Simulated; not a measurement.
# CO on Rh (Rhodium) (111)

This session takes Rh (Rhodium) and sets out to prepare the clean (111) slab, then find where and how strongly CO adsorbs.

The COD entry's cell or inner coordinates are ideal or old and differ from later refinements, so a difference from it is no clean test against experiment.

Method: DFT PBE, scalar-relativistic, plane waves, PAW.

2 further runs of the same task are left out: 2 set aside as unsound or not needed.

### Step 1. The starting structure

The structure is cubic, space group Fm-3m (No. 225). The conventional cell has a = 3.830 Å, b = 3.830 Å, c = 3.830 Å, α = 90.00°, β = 90.00°, γ = 90.00°. Rh (site symmetry m-3m) has 12 Rh at 2.71 Å as nearest neighbours.

As a file:

```cif
data_structure
_symmetry_space_group_name_H-M 'Fm-3m'
_symmetry_Int_Tables_number 225
_cell_length_a 3.8300
_cell_length_b 3.8300
_cell_length_c 3.8300
_cell_angle_alpha 90.000
_cell_angle_beta 90.000
_cell_angle_gamma 90.000
_cell_volume 56.18
loop_
_atom_site_label
_atom_site_type_symbol
_atom_site_symmetry_multiplicity
_atom_site_Wyckoff_symbol
_atom_site_fract_x
_atom_site_fract_y
_atom_site_fract_z
_atom_site_occupancy
Rh1 Rh 4 a 0.00000 0.00000 0.00000 1
```

It is the result of an earlier relaxation at this level (volume 14.05 Å³/atom; gap on the mesh: none (metal)).

### Step 2. The slab

Miller indices refer to the conventional cell of the relaxed bulk, Fm-3m (No. 225): a = 3.830 Å, b = 3.830 Å, c = 3.830 Å, α = 90.00°, β = 90.00°, γ = 90.00°.

A (111) slab, 6.6 Å thick as cut, with 17 Å of vacuum, in a 2×1 surface cell; its outer planes are Rh (top) and Rh (bottom).

The slab as cut. Its planes from the bottom up:

```csv
plane,atoms per cell,height over the lowest (Å)
1,Rh2,0.00
2,Rh2,2.21
3,Rh2,4.42
4,Rh2,6.63
```

### Step 3. The clean surface, relaxed

input.yaml

```yaml
crystal:
  lattice:
    - [5.4164069176, 0.0, 0.0]
    - [-1.3541017294, 2.3453729939, 0.0]
    - [0.0, 0.0, 23.6337165937]
  atoms:
    - { symbol: Rh, position: [0.3333333333, 0.3333333333, 0.3596556625] }
    - { symbol: Rh, position: [0.8333333333, 0.3333333333, 0.3596556625] }
    - { symbol: Rh, position: [0.6666666667, 0.6666666667, 0.4532185542] }
    - { symbol: Rh, position: [0.1666666667, 0.6666666667, 0.4532185542] }
    - { symbol: Rh, position: [0.0, 0.0, 0.5467814458] }
    - { symbol: Rh, position: [0.5, 0.0, 0.5467814458] }
    - { symbol: Rh, position: [0.3333333333, 0.3333333333, 0.6403443375] }
    - { symbol: Rh, position: [0.8333333333, 0.3333333333, 0.6403443375] }
basis:
  ecutwfc: 420
kpoints:
  mp_grid: { grid: [6, 12, 1] }
hamiltonian:
  xc: pbe
scf:
  occupations: { method: gaussian, width: 0.1 }
output:
  forces: true
  eigenvalues: true
  write_density: true
  write_potential: true
  elf: true
  volumetric_format: npy
relax:
  adjacent_minimum: "off"
  f_tol: 0.03
  max_steps: 70
  constraints: [{ sites: [0, 1, 2, 3] }]
efield:
  axis: 3
  dipole_correction: true
```

Started as:

```
dft run input.yaml --threads 2 --pin off --max-ram 5120MiB --backend cpu --events-out ev --progress --plain --runs-dir out
```

Log:

```text
Warning: RAYON_NUM_THREADS=2 ignored (pool sized by the plan → 2); use --threads N
Engine: dft, aarch64-unknown-linux-gnu
Pseudopotentials: kind: paw
Pseudopotential: Rh, paw, valence charge 17, recommended cutoff 420 eV (normal), Rh.paw
Functional definition: PBE
  parameter kappa = 0.804
  parameter beta = 0.06672455060314922
  exchange = pbe_x(kappa = kappa, mu = beta*pi^2/3)
  correlation = pbe_c(beta = beta)
Crystal: 8 atoms, lattice volume = 300.231 Å³
Basis set: ecut = 420 eV, 5877 PW (Γ), exchange–correlation on 80×40×320 points (8 copies of the dense FFT grid, shifted against one another)
Bands: 82, of which v1, the nominal top of the filled ones, is band 68 counted from 1 (67 counted from 0)
Symmetry: 4 space group operations
k-points: 25 of 72 (time reversal used)
Non-local potential: Rh, projectors of the file, l = 0: 3, l = 1: 2, l = 2: 2, l = 3: 1
PAW form: soft (Blöchl's): semilocal exchange-correlation on the pseudo side does not see the compensation charge
PAW one-centre angular grid: Rh, 590 points (default); XC on 64 Gauss nodes
Initial density: superposition of atomic densities (neutral atoms: chi_scale 0, normalization atom), corrected by the library's trained network
Initial wavefunctions: pseudopotential atomic-orbital guess
Functional: x = pbe(κ = 0.804, μ = 0.2195149727645171), c = pbe(β = 0.06672455060314922)
SCF iter   1: F=—  HF=-51219.849438 eV  |F-HF|=—  |Δ(HF+E_count)|=         —  Δρ=4.30e-3  dr2=6.45e-2  ethr=1.77e-3  p=0.000 e·Å  D=2.07e-13 V/Å  ΔV_dip=-0.00 eV  dr2_dipole=3.71e-7  V_vac-E_F(+/−)=4.96/4.96 eV  ⟨swp⟩=8.2  Hψ=9336  notcnv=0  defer=16
efield: sawtooth ramp at fractional position 0.9500 (placed from the atoms, in the widest stretch of the axis that holds none; the zero of the levels goes with the place), width 0.1000; the density the first Hamiltonian is built on has a dipole p = 0.000 e·Å; the dipole correction subtracts the counter field D = 2.07e-13 V/Å, which shifts the + side's vacuum level by -0.00 eV against the − side's; the planar-averaged density in the ramp window peaks in size at 2.9e-5 e/Å³
preconditioner: auto → LDOS  [metal: Δε(μ)=0.017 eV  Ē_g=5.365 eV  σ=0.100 eV  W_gap=0.10  n_scr=56 (ndim 8)  ℏωp=18.2 eV  f_vac=0.570  D(μ)=12.09/eV (n_scr^D=94)  β→1.0]
SCF iter   2: F=—  HF=-51219.852646 eV  |F-HF|=—  |Δ(HF+E_count)|=   3.21e-3  Δρ=1.64e-3  dr2=8.06e-3  ethr=4.74e-5  p=0.000 e·Å  D=1.23e-5 V/Å  ΔV_dip=-0.00 eV  dr2_dipole=4.95e-7  V_vac-E_F(+/−)=5.15/5.15 eV  ⟨swp⟩=2.2  Hψ=3710  notcnv=0  defer=48
SCF iter   3: F=—  HF=-51219.852511 eV  |F-HF|=—  |Δ(HF+E_count)|=   1.36e-4  Δρ=1.05e-3  dr2=5.64e-3  ethr=5.93e-6  p=0.000 e·Å  D=2.46e-6 V/Å  ΔV_dip=-0.00 eV  dr2_dipole=3.09e-8  V_vac-E_F(+/−)=5.15/5.15 eV  ⟨swp⟩=2.8  Hψ=4027  notcnv=0  defer=48
SCF iter   4: F=—  HF=-51219.851237 eV  |F-HF|=—  |Δ(HF+E_count)|=   1.27e-3  Δρ=3.66e-4  dr2=3.60e-4  ethr=4.15e-6  p=-0.000 e·Å  D=-1.56e-6 V/Å  ΔV_dip=0.00 eV  dr2_dipole=5.10e-8  V_vac-E_F(+/−)=5.15/5.15 eV  ⟨swp⟩=2.1  Hψ=2837  notcnv=0  defer=48
SCF iter   5: F=—  HF=-51219.851147 eV  |F-HF|=—  |Δ(HF+E_count)|=   8.93e-5  Δρ=8.18e-5  dr2=2.41e-5  ethr=2.65e-7  p=0.000 e·Å  D=2.59e-6 V/Å  ΔV_dip=-0.00 eV  dr2_dipole=1.07e-9  V_vac-E_F(+/−)=5.15/5.15 eV  ⟨swp⟩=2.5  Hψ=3718  notcnv=0  defer=48
SCF iter   6: F=-51219.851150 eV  HF=-51219.851150 eV  |F-HF|=4.47e-7  |Δ(HF+E_count)|=   2.26e-6  Δρ=2.10e-5  dr2=1.22e-6  ethr=1.65e-8  p=-0.000 e·Å  D=-1.01e-6 V/Å  ΔV_dip=0.00 eV  dr2_dipole=3.63e-9  V_vac-E_F(+/−)=5.15/5.15 eV  ⟨swp⟩=22.2  Hψ=20732  notcnv=0
SCF 1 converged in 6 iterations: F = -51219.851150 eV  dr2 = 1.22e-6
  Residual-converged pass: ⟨swp⟩=1.0  Hψ=2150  notcnv=0  max |occ|·‖R‖ = 7.1e-9 eV (tolerance 1.0e-8 eV)  dr2=1.22e-6  dr2_onsite=1.13e-7  max |Δocc| = 8.1e-11
relax step   1: F+E_penalty+E_count = -51219.85115003 eV  Δ(F+E_penalty+E_count) = +0.000e0 eV  max|allowed force component| = 2.852e-1 eV/Å  Δτ_max = 0.0000 Å  (6 SCF iters, dr2 threshold 2.25e-5 eV, accepted)
[... 13 lines left out ...]
relax step   2: F+E_penalty+E_count = -51219.86177618 eV  Δ(F+E_penalty+E_count) = -1.063e-2 eV  max|allowed force component| = 2.754e-1 eV/Å  Δτ_max = 0.1365 Å  (7 SCF iters, dr2 threshold 5.08e-6 eV, accepted)
[... 16 lines left out ...]
relax step   3: F+E_penalty+E_count = -51219.87724437 eV  Δ(F+E_penalty+E_count) = -1.547e-2 eV  max|allowed force component| = 1.376e-2 eV/Å  Δτ_max = 0.0558 Å  (9 SCF iters, dr2 threshold 4.74e-6 eV, accepted)
[... 6 lines left out ...]
relax step   4: F+E_penalty+E_count = -51219.87724435 eV  Δ(F+E_penalty+E_count) = +1.490e-8 eV  max|allowed force component| = 1.376e-2 eV/Å  Δτ_max = 0.0000 Å  (2 SCF iters, accepted)
WARN: The input density's exchange-correlation potential varies sharply where the density is thin. Do not read a vacuum level from v_tot or v_xc, or from such a field of the output density. On a cell that repeats whose density bears no net charge and no dipole along the vacuum's axis use v_es (v_loc + v_h of the components); under efield.dipole_correction with no amplitude use v_es + v_field, which holds any external_charges[].barrier, or the levels of the report's work_function block, which leave it out; under a non-zero efield.amplitude the vacuum is tilted and has no level; on a cell that repeats and bears such a dipole with no correction it is tilted too, and efield.dipole_correction with no amplitude gives each side of its ramp a level where efield: is served; in a cell that repeats whose density bears a net charge (total_charge, or a fill off its count) it is curved and has none; of a slab under crystal.periodic whose density bears no net charge use v_es, which has a level on each side, short of where the two are joined; of another it falls or rises all the way out and has none; of a slab beside external_charges read slab_vacuum_level instead, which it has where they leave it neutral. The grid or the basis barely resolves most such structure, and the values can differ between equally converged runs; as a rule a tighter scf.convergence.dr2_threshold does not remove it. Where the density itself ripples (under the LDA too) a higher basis.ecutwfc lessens it. The files hold the spikes' plane waves up to the density's cutoff. Files: v_tot and the like, and their columns of v_z.tsv (output.write_potential); v_xc and the like, and their columns of v_comp_z.tsv (output.write_potential_components); where files of the output density stand in their place, no point of their own thin density is over the threshold below, and this is of outcome.potential() and, of a run that writes arrays (npy), the arrays of these names. Measured: with its Gaussian average of σ = 0.25 Å subtracted twice, the exchange-correlation potential is over 0.1 eV at 8 of the grid points where the equally averaged density (valence and model cores) is under 1e-3 e/Å³, and 0.141 eV at the most among them, at an averaged density of 1.4e-7 e/Å³. See output.write_potential in the manual, Limitations
SCF converged after 2 iterations
Free energy (F): -51219.877244 eV
Harris-Foulkes:  -51219.877244 eV  (|F-HF|=1.01e-8)
Internal energy: -51219.819895 eV  (E = F + TS)
E sigma→0 (E₀):  -51219.848570 eV
Entropy (-TS):   -0.057350 eV (-7.169 meV/atom)
Fermi energy:    4.964828 eV
Dipole field:    D = 0.000506 V/Å  (p = 0.000840 e·Å, saw-weighted, corrected)
Work function:   Φ+ = 5.1320 eV   Φ− = 5.1440 eV
Levels:          The Fermi level and band energies are counted from a zero that moves with the ramp; work functions are not
--- Per-component energies (eV) ---
  E_band       = -3015.180759
  E_kinetic    = 4576.926600
  E_local      = -224240.901971  (includes V_loc(G=0)·N_el)
  E_nonlocal   = 2842.559304
  E_hartree    = 109098.596121
  E_xc         = -1768.498942
  E_vxc        = -2219.203403  (∫ρ·V_xc dr)
  E_paw        = -28697.133635  (= ΣΔE_a)
  E_vpaw       = -2171.767203  (= ΣTr[D̂ρ^β])
  E_aug_tail   = 0.006865  (compensation charges beyond the density's cutoff)
  E_efield     = 0.000000  (sawtooth field / dipole correction)
  E_vefield    = 0.002188  (∫n·V_field dr)
  E_ewald      = 86968.625762
  E_smearing   = -0.057350  (= −TS)
  E_closure    = 0.000000  (closes the sum)
  Σ components = -51219.877244   (vs F -51219.877244, Δ=0.00e0)
--- Forces (eV/Å), atoms counted from 1 ---
  atom   1  Rh    -0.00000004    -0.00000002     0.23637133
  atom   2  Rh    -0.00000004    -0.00000002     0.23637133
  atom   3  Rh     0.00000012     0.00000007    -0.24235706
  atom   4  Rh     0.00000012     0.00000007    -0.24235706
  atom   5  Rh    -0.00000026    -0.00000015    -0.00776030
  atom   6  Rh    -0.00000026    -0.00000015    -0.00776030
  atom   7  Rh     0.00000018     0.00000010     0.01375877
  atom   8  Rh     0.00000018     0.00000010     0.01375877
  max |Σ_I F_I| component: 2.55e-5 eV/Å
--- Band table (eV; the first three rows and the last of 25) ---
  k-point 0: bands = ["-73.9699", "-73.8990", "-73.8850", "-73.8447", "-73.3905", "-73.3582", "-73.3231", "-73.2905", "-42.1036", "-42.0831", "-42.0628", "-41.8300", "-41.7359", "-41.7176", "-41.6872", "-41.5892", "-41.5432", "-41.5432", "-41.5266", "-41.5037", "-41.4778", "-41.4778", "-41.1733", "-41.1467", "-41.1172", "-41.0756", "-41.0716", "-41.0504", "-41.0504", "-41.0308", "-41.0234", "-41.0234", "-2.4361", "-1.2649", "-0.9790", "-0.7895", "-0.7366", "-0.6109", "-0.5115", "-0.1330", "0.1379", "0.5854", "1.5983", "1.8163", "1.9267", "1.9267", "1.9406", "2.0287", "2.0287", "2.0547", "2.0985", "2.5165", "2.5165", "2.6385", "2.6385", "3.0120", "3.0844", "3.2744", "3.5804", "3.9232", "3.9232", "4.2307", "4.2307", "4.5108", "4.7437", "4.9394", "4.9394", "5.1132", "5.2564", "5.2965", "5.4109", "5.4109", "5.4452", "5.6468", "5.9653", "6.0015", "6.0639", "6.7627", "8.3281", "8.8629", "9.1459", "9.9097"]
[... 3 lines left out ...]
--- Relaxed structure (4 steps of the walk, 4 accepted, 0 SCFs on fresh bases) ---
  F+E_penalty+E_count = -51219.87724435 eV   max|allowed force component| = 1.376e-2 eV/Å
  atoms:
    - { symbol: Rh, position: [0.3333333333, 0.3333333333, 0.3596556625] }
    - { symbol: Rh, position: [0.8333333332999999, 0.3333333333, 0.3596556625] }
    - { symbol: Rh, position: [0.6666666667, 0.6666666667, 0.45321855420000007] }
    - { symbol: Rh, position: [0.1666666667, 0.6666666667000001, 0.45321855420000007] }
    - { symbol: Rh, position: [8.471313319269524e-9, 8.471313320220811e-9, 0.5448177271145224] }
    - { symbol: Rh, position: [0.5000000084713133, 8.471313320220803e-9, 0.5448177271145224] }
    - { symbol: Rh, position: [0.33333331698669033, 0.33333331698669033, 0.6369303126490411] }
    - { symbol: Rh, position: [0.8333333169866902, 0.3333333169866904, 0.6369303126490411] }
```

Run time: 2.2 min. Hardware: 2 threads of Arm Neoverse V2, shared host; peak memory 0.83 GiB.

Relaxation path:

```csv
step,E - E(step 1) (eV/cell),largest force component (eV/Å)
1,0.0000,0.2852
2,-0.0106,0.2754
3,-0.0261,0.0138
4,-0.0261,0.0138
```

Step 1 is the start.

A dipole layer in the vacuum cancels the field that periodic copies would set up if the slab's two faces differ.

Atoms 1, 2, 3, 4 (counted from 1; the input counts from 0) are held at their places.

From the log: work function 5.13 eV.

Plane-averaged electrostatic potential energy of an electron across the slab, counted from the Fermi level:

z (Å), V (eV) and a bar:
```
     2.66       5.14 ##############################
     2.95       5.14 ##############################
     3.55       5.14 ##############################
     3.84       5.14 ##############################
     4.14       5.14 ##############################
     4.43       5.14 ##############################
     5.02       5.14 ##############################
     5.32       5.13 ##############################
     5.61       5.11 ##############################
     5.91       5.08 ##############################
     6.50       4.84 ##############################
     6.79       4.48 #############################
     7.09       3.68 #############################
     7.39       1.93 ###########################
     7.98     -13.16 ############
     8.27     -22.91 ###
     8.57     -25.42 
     9.16      -8.22 #################
     9.45      -1.07 ########################
     9.75      -1.14 ########################
    10.04      -8.32 #################
    10.64     -25.60 
    10.93     -23.47 ##
    11.23     -14.10 ###########
    11.52      -4.11 #####################
    12.11      -5.35 ####################
    12.41     -15.88 ##########
    12.70     -24.40 #
    13.00     -25.16 #
    13.59      -6.83 ##################
    13.88      -0.97 ########################
    14.18      -2.40 #######################
    14.48     -11.29 ##############
    15.07     -25.67 
    15.36     -20.79 #####
    15.66     -10.06 ###############
    16.25       2.53 ###########################
    16.54       3.95 #############################
    16.84       4.59 #############################
    17.13       4.88 ##############################
    17.73       5.08 ##############################
    18.02       5.11 ##############################
    18.32       5.12 ##############################
    18.61       5.13 ##############################
    19.20       5.13 ##############################
    19.50       5.13 ##############################
    19.79       5.13 ##############################
    20.09       5.13 ##############################
    20.68       5.13 ##############################
    20.97       5.13 ##############################
```

Density in a lattice plane of the grid's cell (edges 5.42 and 23.63 Å, at 0.333 of the third edge), which holds Rh.

Ten even steps from ' ' (0.00 e/Å³) to '@' (12.17 e/Å³):
```
            
            
            
            
            
            
    %%    %%
    ..    ..
            
            
            
            
    @@    @@
            
            
            
            
            
            
            
```
Columns run along the first of these edges and rows up along the second, over one cell in 6 and 20 even steps from the bottom left corner. Atoms in the plane (fractional): Rh at (0.33, 0.36), Rh at (0.83, 0.36), Rh at (0.33, 0.64), Rh at (0.83, 0.64).

ELF in the same plane.

Values, 12 rows by 6 columns:
```
0.00 0.00 0.00 0.00 0.00 0.00
0.00 0.00 0.00 0.00 0.00 0.00
0.02 0.02 0.02 0.02 0.02 0.02
0.24 0.25 0.56 0.24 0.25 0.56
0.22 0.22 0.25 0.22 0.22 0.25
0.25 0.25 0.18 0.25 0.25 0.18
0.21 0.22 0.26 0.21 0.22 0.26
0.25 0.26 0.63 0.25 0.26 0.63
0.02 0.02 0.02 0.02 0.02 0.02
0.00 0.00 0.00 0.00 0.00 0.00
0.00 0.00 0.00 0.00 0.00 0.00
0.00 0.00 0.00 0.00 0.00 0.00
```
Columns run along the first of these edges and rows up along the second, over one cell in 6 and 12 even steps from the bottom left corner. Atoms in the plane (fractional): Rh at (0.33, 0.36), Rh at (0.83, 0.36), Rh at (0.33, 0.64), Rh at (0.83, 0.64).

Both are smooth fields of the valence electrons: close to the nuclei they are not physical.

(Continued in part 2 of 4.)
